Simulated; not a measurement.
# WN (doublet): PBE, r2SCAN, PBE0, B3LYP, CAM-B3LYP, wB97M-V, B2PLYP, RPA-PBE over vertical spin and charge gaps, def2-SVP

How well do these functionals follow the top wave-function level for WN (doublet) over vertical spin and charge gaps?

Computed with an electronic-structure code, Gaussian basis. Level: def2-SVP, all electrons in the functionals, frozen cores in the correlation of double hybrids and RPA.

The runs, in order: PBE, r2SCAN, PBE0, B3LYP, CAM-B3LYP, wB97M-V, B2PLYP, RPA-PBE, at charge 0, doublet; charge 0, quartet; charge 1, singlet; charge 1, triplet (not every functional at every point).

18 further runs of the same task are left out: 5 for a known fault of the program, 6 that didn't finish, 7 set aside as unsound or not needed.

**1. What is computed**

The geometry is a PBE0/def2-TZVP stationary point (not a proven minimum). No spin-orbit coupling is included. Elements past krypton take def2 core potentials.

2 atoms, charge 0, spin multiplicity 2.

Atoms are counted from 1 here; the program's logs count them from 0.

Bond lengths: W1–N2 1.646 Å.

Coordinates:

```xyz
2

W     0.0000    0.0000    0.0000
N     0.0000    0.0000    1.6462
```

No dispersion term is added; wB97M-V holds VV10 nonlocal correlation. B3LYP takes the VWN-RPA correlation.

The geometry shown and the zero of energy belong to the point charge 0, doublet. The yardstick, UCCSD(T), and other wave-function levels (R restricted, U unrestricted, valence and pair active spaces) come from earlier runs.

**2. PBE, charge 0, doublet**

in.yaml reads:

```yaml
crystal:
  periodic: [false, false, false]
  atoms:
    - {symbol: W, position_ang: [0.000000, 0.000000, 0.000000]}
    - {symbol: N, position_ang: [0.000000, 0.000000, 1.646222]}
basis:
  gaussian: {orbitals: def2-SVP}
magnetization: {spin_polarized: true, initial_magnetization: 1}
hamiltonian: {xc: {name: PBE}}
output: {orbitals: {seedname: orbitals}}
```

The run is started by

```console
dft run in.yaml --threads 1 --pin off --events-out ev --progress --plain --max-ram 2393MiB
```

Output, cut to the lines that bear on the results:

```text
Functional definition: PBE
  name "PBE"
  cite "Perdew, Burke & Ernzerhof, Phys. Rev. Lett. 77, 3865 (1996) doi:10.1103/PhysRevLett.77.3865"
  parent pbe
[...]
479 factors; their error is unknown
[...]
mean field -3310.76357645 eV, -121.6683173184 hartree, gradient 1.8e-5 eV, S^2 1.475100; 11 other end points of the search recorded, 0 dependent functions left out
reference -3310.76361086 eV, -121.6683185830 hartree; 11, 10 occupied and 35, 36 virtual orbitals, 479 factors
Total energy: -3310.76361086 eV, -121.6683185830 hartree
```

Run time: 6.5 s. Hardware: 1 thread of Intel Xeon 6975P-C, shared host.

From the report: ⟨S²⟩ of the determinant 1.475 (pure doublet: 0.75). The determinant is far from a pure spin state, so its energy mixes those of several spin states (harmless only where they are near-degenerate, as at dissociation).

**3. PBE, charge 0, quartet**

in.yaml: that of step 2 with these lines changed.

```diff
@@ -7,3 +7,3 @@
   gaussian: {orbitals: def2-SVP}
-magnetization: {spin_polarized: true, initial_magnetization: 1}
+magnetization: {spin_polarized: true, initial_magnetization: 3}
 hamiltonian: {xc: {name: PBE}}
```

Same command.

Output, cut to the lines that bear on the results:

```text
Functional definition: PBE
  name "PBE"
  cite "Perdew, Burke & Ernzerhof, Phys. Rev. Lett. 77, 3865 (1996) doi:10.1103/PhysRevLett.77.3865"
  parent pbe
[...]
479 factors; their error is unknown
[...]
mean field -3311.09882119 eV, -121.6806373352 hartree, gradient 2.8e-6 eV, S^2 3.792272; 0 other end points of the search recorded, 0 dependent functions left out
reference -3311.09885747 eV, -121.6806386687 hartree; 12, 9 occupied and 34, 37 virtual orbitals, 479 factors
Total energy: -3311.09885747 eV, -121.6806386687 hartree
```

It took 0.75 s on 1 thread of Intel Xeon 6975P-C, shared host.

From the report: ⟨S²⟩ of the determinant 3.792 (pure quartet: 3.75).

From charge 0, doublet: -0.335 eV.

**4. PBE, charge 1, singlet**

in.yaml: that of step 3 with these lines changed.

```diff
@@ -7,3 +7,4 @@
   gaussian: {orbitals: def2-SVP}
-magnetization: {spin_polarized: true, initial_magnetization: 3}
+total_charge: 1
+magnetization: {spin_polarized: true, initial_magnetization: 0}
 hamiltonian: {xc: {name: PBE}}
```

Launched as before.

Output, cut to the lines that bear on the results:

```text
Functional definition: PBE
  name "PBE"
  cite "Perdew, Burke & Ernzerhof, Phys. Rev. Lett. 77, 3865 (1996) doi:10.1103/PhysRevLett.77.3865"
  parent pbe
[...]
479 factors; their error is unknown
[...]
mean field -3302.09539830 eV, -121.3497676467 hartree, gradient 1.2e-5 eV, S^2 0.983723; 12 other end points of the search recorded, 0 dependent functions left out
reference -3302.09544082 eV, -121.3497692094 hartree; 10, 10 occupied and 36, 36 virtual orbitals, 479 factors
Total energy: -3302.09544082 eV, -121.3497692094 hartree
```

Wall time 6 s (1 thread of Intel Xeon 6975P-C, shared host).

From the report: ⟨S²⟩ of the determinant 0.984 (pure singlet: 0.00). The determinant is far from a pure spin state, so its energy mixes those of several spin states (harmless only where they are near-degenerate, as at dissociation).

From charge 0, doublet: +8.668 eV.

**5. PBE, charge 1, triplet**

in.yaml: that of step 4 with these lines changed.

```diff
@@ -8,3 +8,3 @@
 total_charge: 1
-magnetization: {spin_polarized: true, initial_magnetization: 0}
+magnetization: {spin_polarized: true, initial_magnetization: 2}
 hamiltonian: {xc: {name: PBE}}
```

Same command.

Output, cut to the lines that bear on the results:

```text
Functional definition: PBE
  name "PBE"
  cite "Perdew, Burke & Ernzerhof, Phys. Rev. Lett. 77, 3865 (1996) doi:10.1103/PhysRevLett.77.3865"
  parent pbe
[...]
479 factors; their error is unknown
[...]
mean field -3302.37541008 eV, -121.3600578900 hartree, gradient 2.3e-6 eV, S^2 2.037001; 7 other end points of the search recorded, 0 dependent functions left out
reference -3302.37545444 eV, -121.3600595202 hartree; 11, 9 occupied and 35, 37 virtual orbitals, 479 factors
Total energy: -3302.37545444 eV, -121.3600595202 hartree
```

Run time: 3.2 s. Hardware: 1 thread of Intel Xeon 6975P-C, shared host.

From the report: ⟨S²⟩ of the determinant 2.037 (pure triplet: 2.00).

From charge 0, doublet: +8.388 eV.

**6. r2SCAN, charge 0, doublet**

in.yaml reads:

```yaml
crystal:
  periodic: [false, false, false]
  atoms:
    - {symbol: W, position_ang: [0.000000, 0.000000, 0.000000]}
    - {symbol: N, position_ang: [0.000000, 0.000000, 1.646222]}
basis:
  gaussian: {orbitals: def2-SVP}
magnetization: {spin_polarized: true, initial_magnetization: 1}
hamiltonian: {xc: {name: r2SCAN}}
```

Launched as before.

Output, cut to the lines that bear on the results:

```text
Functional definition: r2SCAN
  name "r2SCAN"
  cite "Furness, Kaplan, Ning, Perdew & Sun, J. Phys. Chem. Lett. 11, 8208 (2020) doi:10.1021/acs.jpclett.0c02405"
  cite "Furness, Kaplan, Ning, Perdew & Sun, J. Phys. Chem. Lett. 11, 9248 (2020) doi:10.1021/acs.jpclett.0c03077"
  parent r2scan
[...]
479 factors; their error is unknown
[...]
mean field -3311.27360630 eV, -121.6870605695 hartree, gradient 1.6e-5 eV, S^2 1.600216; 8 other end points of the search recorded, 0 dependent functions left out
reference -3311.27362722 eV, -121.6870613385 hartree; 11, 10 occupied and 35, 36 virtual orbitals, 479 factors
Total energy: -3311.27362722 eV, -121.6870613385 hartree
```

Wall time 10 s (1 thread of Intel Xeon 6975P-C, shared host).

From the report: ⟨S²⟩ of the determinant 1.600 (pure doublet: 0.75). The determinant is far from a pure spin state, so its energy mixes those of several spin states (harmless only where they are near-degenerate, as at dissociation).

**7. r2SCAN, charge 0, quartet**

in.yaml: that of step 6 with these lines changed.

```diff
@@ -7,3 +7,3 @@
   gaussian: {orbitals: def2-SVP}
-magnetization: {spin_polarized: true, initial_magnetization: 1}
+magnetization: {spin_polarized: true, initial_magnetization: 3}
 hamiltonian: {xc: {name: r2SCAN}}
```

Same command.

Output, cut to the lines that bear on the results:

```text
Functional definition: r2SCAN
  name "r2SCAN"
  cite "Furness, Kaplan, Ning, Perdew & Sun, J. Phys. Chem. Lett. 11, 8208 (2020) doi:10.1021/acs.jpclett.0c02405"
  cite "Furness, Kaplan, Ning, Perdew & Sun, J. Phys. Chem. Lett. 11, 9248 (2020) doi:10.1021/acs.jpclett.0c03077"
  parent r2scan
[...]
479 factors; their error is unknown
[...]
mean field -3311.69543004 eV, -121.7025623063 hartree, gradient 3.0e-5 eV, S^2 3.834362; 0 other end points of the search recorded, 0 dependent functions left out
reference -3311.69545714 eV, -121.7025633021 hartree; 12, 9 occupied and 34, 37 virtual orbitals, 479 factors
Total energy: -3311.69545714 eV, -121.7025633021 hartree
```

Wall time 1.6 s (1 thread of Intel Xeon 6975P-C, shared host).

From the report: ⟨S²⟩ of the determinant 3.834 (pure quartet: 3.75).

From charge 0, doublet: -0.422 eV.

**8. r2SCAN, charge 1, singlet**

in.yaml: that of step 7 with these lines changed.

```diff
@@ -7,3 +7,4 @@
   gaussian: {orbitals: def2-SVP}
-magnetization: {spin_polarized: true, initial_magnetization: 3}
+total_charge: 1
+magnetization: {spin_polarized: true, initial_magnetization: 0}
 hamiltonian: {xc: {name: r2SCAN}}
```

Same command.

Output, cut to the lines that bear on the results:

```text
Functional definition: r2SCAN
  name "r2SCAN"
  cite "Furness, Kaplan, Ning, Perdew & Sun, J. Phys. Chem. Lett. 11, 8208 (2020) doi:10.1021/acs.jpclett.0c02405"
  cite "Furness, Kaplan, Ning, Perdew & Sun, J. Phys. Chem. Lett. 11, 9248 (2020) doi:10.1021/acs.jpclett.0c03077"
  parent r2scan
[...]
479 factors; their error is unknown
[...]
mean field -3302.59896324 eV, -121.3682733170 hartree, gradient 4.2e-6 eV, S^2 0.973586; 10 other end points of the search recorded, 0 dependent functions left out
reference -3302.59898545 eV, -121.3682741332 hartree; 10, 10 occupied and 36, 36 virtual orbitals, 479 factors
Total energy: -3302.59898545 eV, -121.3682741332 hartree
```

It took 12 s on 1 thread of Intel Xeon 6975P-C, shared host.

From the report: ⟨S²⟩ of the determinant 0.974 (pure singlet: 0.00). The determinant is far from a pure spin state, so its energy mixes those of several spin states (harmless only where they are near-degenerate, as at dissociation).

From charge 0, doublet: +8.675 eV.

**9. r2SCAN, charge 1, triplet**

in.yaml: that of step 8 with these lines changed.

```diff
@@ -8,3 +8,4 @@
 total_charge: 1
-magnetization: {spin_polarized: true, initial_magnetization: 0}
+magnetization: {spin_polarized: true, initial_magnetization: 2}
 hamiltonian: {xc: {name: r2SCAN}}
+output: {forces: true}
```

The command is unchanged.

Output, cut to the lines that bear on the results:

```text
Functional definition: r2SCAN
  name "r2SCAN"
  cite "Furness, Kaplan, Ning, Perdew & Sun, J. Phys. Chem. Lett. 11, 8208 (2020) doi:10.1021/acs.jpclett.0c02405"
  cite "Furness, Kaplan, Ning, Perdew & Sun, J. Phys. Chem. Lett. 11, 9248 (2020) doi:10.1021/acs.jpclett.0c03077"
  parent r2scan
[...]
479 factors; their error is unknown
[...]
mean field -3302.93860794 eV, -121.3807550295 hartree, gradient 1.5e-5 eV, S^2 2.069114; 7 other end points of the search recorded, 0 dependent functions left out
[...]
reference -3302.93863076 eV, -121.3807558681 hartree; 11, 9 occupied and 35, 37 virtual orbitals, 479 factors
Total energy: -3302.93863076 eV, -121.3807558681 hartree
Atom 0 at     0.000000     0.000000     0.000000 Å, force    -0.000000    -0.000000     0.281242 eV/Å
Atom 1 at     0.000000     0.000000     1.646222 Å, force     0.000000     0.000000    -0.281242 eV/Å
Dipole moment:     0.000000     0.000000    -0.784757 e Å
```

Run time: 7.5 s. Hardware: 1 thread of Intel Xeon 6975P-C, shared host.

From the report: ⟨S²⟩ of the determinant 2.069 (pure triplet: 2.00).

From charge 0, doublet: +8.335 eV.

**10. PBE0, charge 0, doublet**

in.yaml reads:

```yaml
crystal:
  periodic: [false, false, false]
  atoms:
    - {symbol: W, position_ang: [0.000000, 0.000000, 0.000000]}
    - {symbol: N, position_ang: [0.000000, 0.000000, 1.646222]}
basis:
  gaussian: {orbitals: def2-SVP}
magnetization: {spin_polarized: true, initial_magnetization: 1}
hamiltonian: {xc: {name: PBE0}}
output: {orbitals: {seedname: orbitals}}
```

Same command.

Output, cut to the lines that bear on the results:

```text
Functional definition: PBE0
  name "PBE0"
  cite "Adamo & Barone, J. Chem. Phys. 110, 6158 (1999) doi:10.1063/1.478522"
  cite "Perdew, Burke & Ernzerhof, Phys. Rev. Lett. 77, 3865 (1996) doi:10.1103/PhysRevLett.77.3865"
  parent pbe
[...]
459 factors; integrals over basis functions are off by at most 1.0e-3 eV
[...]
mean field -3308.91751195 eV, -121.6004756993 hartree, gradient 2.3e-5 eV, S^2 1.505367; 5 other end points of the search recorded, 0 dependent functions left out
reference -3308.91753817 eV, -121.6004766629 hartree; 11, 10 occupied and 35, 36 virtual orbitals, 459 factors
Total energy: -3308.91753817 eV, -121.6004766629 hartree
```

It took 2.5 s on 1 thread of Intel Xeon 6975P-C, shared host.

From the report: ⟨S²⟩ of the determinant 1.505 (pure doublet: 0.75). The determinant is far from a pure spin state, so its energy mixes those of several spin states (harmless only where they are near-degenerate, as at dissociation).

The fields below are evaluated on a grid from the run's orbitals.

Frontier orbitals at PBE0/def2-SVP (alpha spin), with the share of their density that lies nearest to each atom:

| orbital | energy (eV) | lies on |
| --- | --- | --- |
| HOMO-1 | -6.68 | W1 96 % |
| HOMO | -6.67 | W1 88 %; N2 12 % |
| LUMO | -2.99 | W1 95 % |

ELF in a plane through or near 2 of the atoms.

Ten even steps from '0' (0.00) to '9' (0.93):
```
0000000111111000000000000000
0000112333332100000000000000
0001233455543210000000000000
0012334555544321111110000000
0112334455543322222221000000
0122333344433334455543200000
1222222234543246777765420000
1222211357876358889987631000
1222223588778567668998741000
1112234787027665245998752000
1112234787027665165998752000
1222223588788567648998741000
1222222357876358889987631000
1222222234543346777765420000
0122333344433334455543200000
0112344455543322222221000000
0012334455544321111110000000
0001233455543210000000000000
0000112333332100000000000000
0000000111111000000000000000
```
The map spans 6.8 Å across and 5.2 Å up, centred on the molecule. Atoms in the plane (x, y in Å): W1 (-0.8, 0.0), N2 (0.8, 0.0).

On the surface of density 0.002 e/bohr³ the electrostatic potential runs from -1.49 V near N2 to 2.25 V near W1.

The spin density lies nearest to W1 88 %; N2 12 % (beta excess).

**11. PBE0, charge 0, quartet**

in.yaml: that of step 10 with these lines changed.

```diff
@@ -7,3 +7,3 @@
   gaussian: {orbitals: def2-SVP}
-magnetization: {spin_polarized: true, initial_magnetization: 1}
+magnetization: {spin_polarized: true, initial_magnetization: 3}
 hamiltonian: {xc: {name: PBE0}}
```

The command is unchanged.

Output, cut to the lines that bear on the results:

```text
Functional definition: PBE0
  name "PBE0"
  cite "Adamo & Barone, J. Chem. Phys. 110, 6158 (1999) doi:10.1063/1.478522"
  cite "Perdew, Burke & Ernzerhof, Phys. Rev. Lett. 77, 3865 (1996) doi:10.1103/PhysRevLett.77.3865"
  parent pbe
[...]
459 factors; integrals over basis functions are off by at most 1.0e-3 eV
[...]
mean field -3309.38181949 eV, -121.6175386868 hartree, gradient 5.8e-5 eV, S^2 3.825151; 0 other end points of the search recorded, 0 dependent functions left out
reference -3309.38184719 eV, -121.6175397046 hartree; 12, 9 occupied and 34, 37 virtual orbitals, 459 factors
Total energy: -3309.38184719 eV, -121.6175397046 hartree
```

Wall time 1.1 s (1 thread of Intel Xeon 6975P-C, shared host).

From the report: ⟨S²⟩ of the determinant 3.825 (pure quartet: 3.75).

From charge 0, doublet: -0.464 eV.

**12. PBE0, charge 1, singlet**

in.yaml: that of step 11 with these lines changed.

```diff
@@ -7,3 +7,4 @@
   gaussian: {orbitals: def2-SVP}
-magnetization: {spin_polarized: true, initial_magnetization: 3}
+total_charge: 1
+magnetization: {spin_polarized: true, initial_magnetization: 0}
 hamiltonian: {xc: {name: PBE0}}
```

Launched as before.

Output, cut to the lines that bear on the results:

```text
Functional definition: PBE0
  name "PBE0"
  cite "Adamo & Barone, J. Chem. Phys. 110, 6158 (1999) doi:10.1063/1.478522"
  cite "Perdew, Burke & Ernzerhof, Phys. Rev. Lett. 77, 3865 (1996) doi:10.1103/PhysRevLett.77.3865"
  parent pbe
[...]
459 factors; integrals over basis functions are off by at most 1.0e-3 eV
[...]
mean field -3300.31040495 eV, -121.2841703513 hartree, gradient 4.0e-6 eV, S^2 0.963110; 5 other end points of the search recorded, 0 dependent functions left out
reference -3300.31043735 eV, -121.2841715419 hartree; 10, 10 occupied and 36, 36 virtual orbitals, 459 factors
Total energy: -3300.31043735 eV, -121.2841715419 hartree
```

Run time: 3.5 s. Hardware: 1 thread of Intel Xeon 6975P-C, shared host.

From the report: ⟨S²⟩ of the determinant 0.963 (pure singlet: 0.00). The determinant is far from a pure spin state, so its energy mixes those of several spin states (harmless only where they are near-degenerate, as at dissociation).

From charge 0, doublet: +8.607 eV.

**13. PBE0, charge 1, triplet**

in.yaml: that of step 12 with these lines changed.

```diff
@@ -8,4 +8,4 @@
 total_charge: 1
-magnetization: {spin_polarized: true, initial_magnetization: 0}
+magnetization: {spin_polarized: true, initial_magnetization: 2}
 hamiltonian: {xc: {name: PBE0}}
-output: {orbitals: {seedname: orbitals}}
+output: {forces: true, orbitals: {seedname: orbitals}}
```

Same command.

Output, cut to the lines that bear on the results:

```text
Functional definition: PBE0
  name "PBE0"
  cite "Adamo & Barone, J. Chem. Phys. 110, 6158 (1999) doi:10.1063/1.478522"
  cite "Perdew, Burke & Ernzerhof, Phys. Rev. Lett. 77, 3865 (1996) doi:10.1103/PhysRevLett.77.3865"
  parent pbe
[...]
459 factors; integrals over basis functions are off by at most 1.0e-3 eV
[...]
mean field -3300.71039763 eV, -121.2988698111 hartree, gradient 1.8e-6 eV, S^2 2.125846; 1 other end points of the search recorded, 0 dependent functions left out
[...]
reference -3300.71043395 eV, -121.2988711458 hartree; 11, 9 occupied and 35, 37 virtual orbitals, 459 factors
Total energy: -3300.71043395 eV, -121.2988711458 hartree
Atom 0 at     0.000000     0.000000     0.000000 Å, force    -0.000000    -0.000000     1.423592 eV/Å
Atom 1 at     0.000000     0.000000     1.646222 Å, force     0.000000     0.000000    -1.423592 eV/Å
Dipole moment:     0.000000     0.000000    -0.939142 e Å
```

Wall time 2 s (1 thread of Intel Xeon 6975P-C, shared host).

From the report: ⟨S²⟩ of the determinant 2.126 (pure triplet: 2.00).

From charge 0, doublet: +8.207 eV.

**14. B3LYP, charge 0, doublet**

in.yaml reads:

```yaml
crystal:
  periodic: [false, false, false]
  atoms:
    - {symbol: W, position_ang: [0.000000, 0.000000, 0.000000]}
    - {symbol: N, position_ang: [0.000000, 0.000000, 1.646222]}
basis:
  gaussian: {orbitals: def2-SVP}
magnetization: {spin_polarized: true, initial_magnetization: 1}
hamiltonian: {xc: {name: B3LYP}}
```

The command is unchanged.

Output, cut to the lines that bear on the results:

```text
Functional definition: B3LYP
  name "B3LYP"
  cite "Stephens, Devlin, Chabalowski & Frisch, J. Phys. Chem. 98, 11623 (1994) doi:10.1021/j100096a001"
  cite "Becke, Phys. Rev. A 38, 3098 (1988) doi:10.1103/PhysRevA.38.3098"
  cite "Lee, Yang & Parr, Phys. Rev. B 37, 785 (1988) doi:10.1103/PhysRevB.37.785"
  cite "Vosko, Wilk & Nusair, Can. J. Phys. 58, 1200 (1980) doi:10.1139/p80-159"
[...]
459 factors; integrals over basis functions are off by at most 1.0e-3 eV
[...]
mean field -3311.71195936 eV, -121.7031697474 hartree, gradient 1.3e-5 eV, S^2 1.384653; 5 other end points of the search recorded, 0 dependent functions left out
reference -3311.71213813 eV, -121.7031763171 hartree; 11, 10 occupied and 35, 36 virtual orbitals, 459 factors
Total energy: -3311.71213813 eV, -121.7031763171 hartree
```

Wall time 2.4 s (1 thread of Intel Xeon 6975P-C, shared host).

From the report: ⟨S²⟩ of the determinant 1.385 (pure doublet: 0.75). The determinant is far from a pure spin state, so its energy mixes those of several spin states (harmless only where they are near-degenerate, as at dissociation).

**15. B3LYP, charge 0, quartet**

in.yaml: that of step 14 with these lines changed.

```diff
@@ -7,3 +7,3 @@
   gaussian: {orbitals: def2-SVP}
-magnetization: {spin_polarized: true, initial_magnetization: 1}
+magnetization: {spin_polarized: true, initial_magnetization: 3}
 hamiltonian: {xc: {name: B3LYP}}
```

The command is unchanged.

Output, cut to the lines that bear on the results:

```text
Functional definition: B3LYP
  name "B3LYP"
  cite "Stephens, Devlin, Chabalowski & Frisch, J. Phys. Chem. 98, 11623 (1994) doi:10.1021/j100096a001"
  cite "Becke, Phys. Rev. A 38, 3098 (1988) doi:10.1103/PhysRevA.38.3098"
  cite "Lee, Yang & Parr, Phys. Rev. B 37, 785 (1988) doi:10.1103/PhysRevB.37.785"
  cite "Vosko, Wilk & Nusair, Can. J. Phys. 58, 1200 (1980) doi:10.1139/p80-159"
[...]
459 factors; integrals over basis functions are off by at most 1.0e-3 eV
[...]
mean field -3311.93558587 eV, -121.7113878701 hartree, gradient 5.0e-5 eV, S^2 3.793187; 0 other end points of the search recorded, 0 dependent functions left out
reference -3311.93576596 eV, -121.7113944885 hartree; 12, 9 occupied and 34, 37 virtual orbitals, 459 factors
Total energy: -3311.93576596 eV, -121.7113944885 hartree
```

It took 1 s on 1 thread of Intel Xeon 6975P-C, shared host.

From the report: ⟨S²⟩ of the determinant 3.793 (pure quartet: 3.75).

From charge 0, doublet: -0.224 eV.

(Continued in part 2 of 3.)
